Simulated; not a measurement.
**WS2: P on a W site**

Aim: put P on a W site into a supercell of WS2 (P-3m1 host), relax it, and see where its spin, its levels and any extra charge sit.

Computed with an electronic-structure code (DFT PBE, scalar-relativistic, plane waves, PAW, unless a step's input says otherwise).

## 1. The system as given

Symmetry: P-3m1, No. 164, trigonal system. Conventional cell: a = 3.183 Å, b = 3.183 Å, c = 23.669 Å, α = 90.00°, β = 90.00°, γ = 120.00°. Around W (site symmetry 3m) lie 6 S at 2.41 Å. S (site symmetry 3m) is surrounded by 3 W at 2.41 Å.

Structure file:

```
CELL_PARAMETERS angstrom
9.54963 0.00000 0.00000
-4.77481 8.27022 0.00000
0.00000 0.00000 23.66876
ATOMIC_POSITIONS crystal
W 0.11111 0.22222 0.63732
W 0.11111 0.55556 0.63732
W 0.11111 0.88889 0.63732
W 0.44444 0.22222 0.63732
W 0.44444 0.55556 0.63732
W 0.44444 0.88889 0.63732
W 0.77778 0.22222 0.63732
W 0.77778 0.55556 0.63732
W 0.77778 0.88889 0.63732
W 0.22222 0.11111 0.36268
W 0.22222 0.44444 0.36268
W 0.22222 0.77778 0.36268
W 0.55556 0.11111 0.36268
W 0.55556 0.44444 0.36268
W 0.55556 0.77778 0.36268
W 0.88889 0.11111 0.36268
W 0.88889 0.44444 0.36268
W 0.88889 0.77778 0.36268
S 0.11111 0.22222 0.29682
S 0.11111 0.55556 0.29682
S 0.11111 0.88889 0.29682
S 0.44444 0.22222 0.29682
S 0.44444 0.55556 0.29682
S 0.44444 0.88889 0.29682
S 0.77778 0.22222 0.29682
S 0.77778 0.55556 0.29682
S 0.77778 0.88889 0.29682
S 0.22222 0.11111 0.57144
S 0.22222 0.44444 0.57144
S 0.22222 0.77778 0.57144
S 0.55556 0.11111 0.57144
S 0.55556 0.44444 0.57144
S 0.55556 0.77778 0.57144
S 0.88889 0.11111 0.57144
S 0.88889 0.44444 0.57144
S 0.88889 0.77778 0.57144
S 0.11111 0.22222 0.42856
S 0.11111 0.55556 0.42856
S 0.11111 0.88889 0.42856
S 0.44444 0.22222 0.42856
S 0.44444 0.55556 0.42856
S 0.44444 0.88889 0.42856
S 0.77778 0.22222 0.42856
S 0.77778 0.55556 0.42856
S 0.77778 0.88889 0.42856
S 0.22222 0.11111 0.70318
S 0.22222 0.44444 0.70318
S 0.22222 0.77778 0.70318
S 0.55556 0.11111 0.70318
S 0.55556 0.44444 0.70318
S 0.55556 0.77778 0.70318
S 0.88889 0.11111 0.70318
S 0.88889 0.44444 0.70318
S 0.88889 0.77778 0.70318
```

The runs take a perfect supercell of 54 atoms; the defect goes to fractional position (0.111, 0.222, 0.637).

## 2. The perfect supercell

File input.yaml:

```yaml
crystal:
  lattice:
    - [9.549626, 0.0, 0.0]
    - [-4.774813, 8.270218, 0.0]
    - [0.0, 0.0, 23.668763]
  atoms:
    - { symbol: W, position: [0.111111, 0.222222, 0.637318] }
    - { symbol: W, position: [0.111111, 0.555556, 0.637318] }
    - { symbol: W, position: [0.111111, 0.888889, 0.637318] }
    - { symbol: W, position: [0.444444, 0.222222, 0.637318] }
    - { symbol: W, position: [0.444444, 0.555556, 0.637318] }
    - { symbol: W, position: [0.444444, 0.888889, 0.637318] }
    - { symbol: W, position: [0.777778, 0.222222, 0.637318] }
    - { symbol: W, position: [0.777778, 0.555556, 0.637318] }
    - { symbol: W, position: [0.777778, 0.888889, 0.637318] }
    - { symbol: W, position: [0.222222, 0.111111, 0.362682] }
    - { symbol: W, position: [0.222222, 0.444444, 0.362682] }
    - { symbol: W, position: [0.222222, 0.777778, 0.362682] }
    - { symbol: W, position: [0.555556, 0.111111, 0.362682] }
    - { symbol: W, position: [0.555556, 0.444444, 0.362682] }
    - { symbol: W, position: [0.555556, 0.777778, 0.362682] }
    - { symbol: W, position: [0.888889, 0.111111, 0.362682] }
    - { symbol: W, position: [0.888889, 0.444444, 0.362682] }
    - { symbol: W, position: [0.888889, 0.777778, 0.362682] }
    - { symbol: S, position: [0.111111, 0.222222, 0.296816] }
    - { symbol: S, position: [0.111111, 0.555556, 0.296816] }
    - { symbol: S, position: [0.111111, 0.888889, 0.296816] }
    - { symbol: S, position: [0.444444, 0.222222, 0.296816] }
    - { symbol: S, position: [0.444444, 0.555556, 0.296816] }
    - { symbol: S, position: [0.444444, 0.888889, 0.296816] }
    - { symbol: S, position: [0.777778, 0.222222, 0.296816] }
    - { symbol: S, position: [0.777778, 0.555556, 0.296816] }
    - { symbol: S, position: [0.777778, 0.888889, 0.296816] }
    - { symbol: S, position: [0.222222, 0.111111, 0.571442] }
    - { symbol: S, position: [0.222222, 0.444444, 0.571442] }
    - { symbol: S, position: [0.222222, 0.777778, 0.571442] }
    - { symbol: S, position: [0.555556, 0.111111, 0.571442] }
    - { symbol: S, position: [0.555556, 0.444444, 0.571442] }
    - { symbol: S, position: [0.555556, 0.777778, 0.571442] }
    - { symbol: S, position: [0.888889, 0.111111, 0.571442] }
    - { symbol: S, position: [0.888889, 0.444444, 0.571442] }
    - { symbol: S, position: [0.888889, 0.777778, 0.571442] }
    - { symbol: S, position: [0.111111, 0.222222, 0.428558] }
    - { symbol: S, position: [0.111111, 0.555556, 0.428558] }
    - { symbol: S, position: [0.111111, 0.888889, 0.428558] }
    - { symbol: S, position: [0.444444, 0.222222, 0.428558] }
    - { symbol: S, position: [0.444444, 0.555556, 0.428558] }
    - { symbol: S, position: [0.444444, 0.888889, 0.428558] }
    - { symbol: S, position: [0.777778, 0.222222, 0.428558] }
    - { symbol: S, position: [0.777778, 0.555556, 0.428558] }
    - { symbol: S, position: [0.777778, 0.888889, 0.428558] }
    - { symbol: S, position: [0.222222, 0.111111, 0.703184] }
    - { symbol: S, position: [0.222222, 0.444444, 0.703184] }
    - { symbol: S, position: [0.222222, 0.777778, 0.703184] }
    - { symbol: S, position: [0.555556, 0.111111, 0.703184] }
    - { symbol: S, position: [0.555556, 0.444444, 0.703184] }
    - { symbol: S, position: [0.555556, 0.777778, 0.703184] }
    - { symbol: S, position: [0.888889, 0.111111, 0.703184] }
    - { symbol: S, position: [0.888889, 0.444444, 0.703184] }
    - { symbol: S, position: [0.888889, 0.777778, 0.703184] }
basis:
  ecutwfc: 420
  fft_grid_basis: typed
kpoints:
  mp_grid: { grid: [3, 3, 1] }
hamiltonian:
  xc: pbe
  pseudopotentials: { kind: paw }
scf:
  occupations: { method: gaussian, width: 0.05 }
output:
  forces: true
  stress: false
  eigenvalues: true
  bader: false
  write_density: true
  volumetric_format: npy
```

Run with:

```sh
dft run input.yaml --threads 8 --pin off --max-ram 16384MiB --backend cpu --events-out ev --progress --plain --runs-dir out
```

Log, shortened:

```text
Warning: the atoms were moved onto the symmetric positions of the space group found under crystal.symmetry.tolerance 1.0e-5 (fractional; no operation is sought that the atoms, as they stand in a round, miss by more than twice it, and no atom is moved by as much as it), and the run uses [...]
Warning: RAYON_NUM_THREADS=8 ignored (pool sized by the plan → 8); use --threads N
[...]
Pseudopotentials: kind: paw
Pseudopotential: W, paw, valence charge 14, recommended cutoff 420 eV (normal), W.paw
Pseudopotential: S, paw, valence charge 6, recommended cutoff 420 eV (normal), S.paw
Functional definition: PBE
[...]
Crystal: 54 atoms, lattice volume = 1869.299 Å³
Basis set: ecut = 420 eV, 36463 PW (Γ), exchange–correlation on 128×128×320 points (8 copies of the dense FFT grid, shifted against one another)
[...]
k-points: 3 of 9
[...]
SCF iter   1: F=—  HF=-219445.628706 eV  |F-HF|=—  |Δ(HF+E_count)|=         —  Δρ=4.05e-3  dr2=5.10e-1  ethr=1.77e-3  ⟨swp⟩=7.3  Hψ=4020  notcnv=0
[...]
SCF iter   9: F=-219445.692502 eV  HF=-219445.692502 eV  |F-HF|=8.85e-9  |Δ(HF+E_count)|=   1.60e-7  Δρ=7.90e-7  dr2=1.44e-8  ethr=2.14e-11  ⟨swp⟩=10.0  Hψ=4399  notcnv=0
[...]
SCF converged after 9 iterations
Free energy (F): -219445.692502 eV
[...]
E sigma→0 (E₀):  -219445.692502 eV
Fermi energy:    3.942077 eV
[...]
--- Forces (eV/Å), atoms counted from 1 ---
  atom   1  W     -0.00000000    -0.00000000     0.01176462
  atom   2  W      0.00000000    -0.00000000     0.01176462
  atom   3  W     -0.00000000    -0.00000000     0.01176462
  atom   4  W     -0.00000000    -0.00000000     0.01176462
  atom   5  W     -0.00000000    -0.00000000     0.01176462
  atom   6  W      0.00000000    -0.00000000     0.01176462
  atom   7  W      0.00000000    -0.00000000     0.01176462
  atom   8  W     -0.00000000    -0.00000000     0.01176462
[...]
--- Band table (eV) ---
[...]
```

Run time: 16 s. Hardware: 8 threads of Arm Neoverse V2, shared host; peak memory 7.1 GiB.

(Continued in part 2 of 4.)
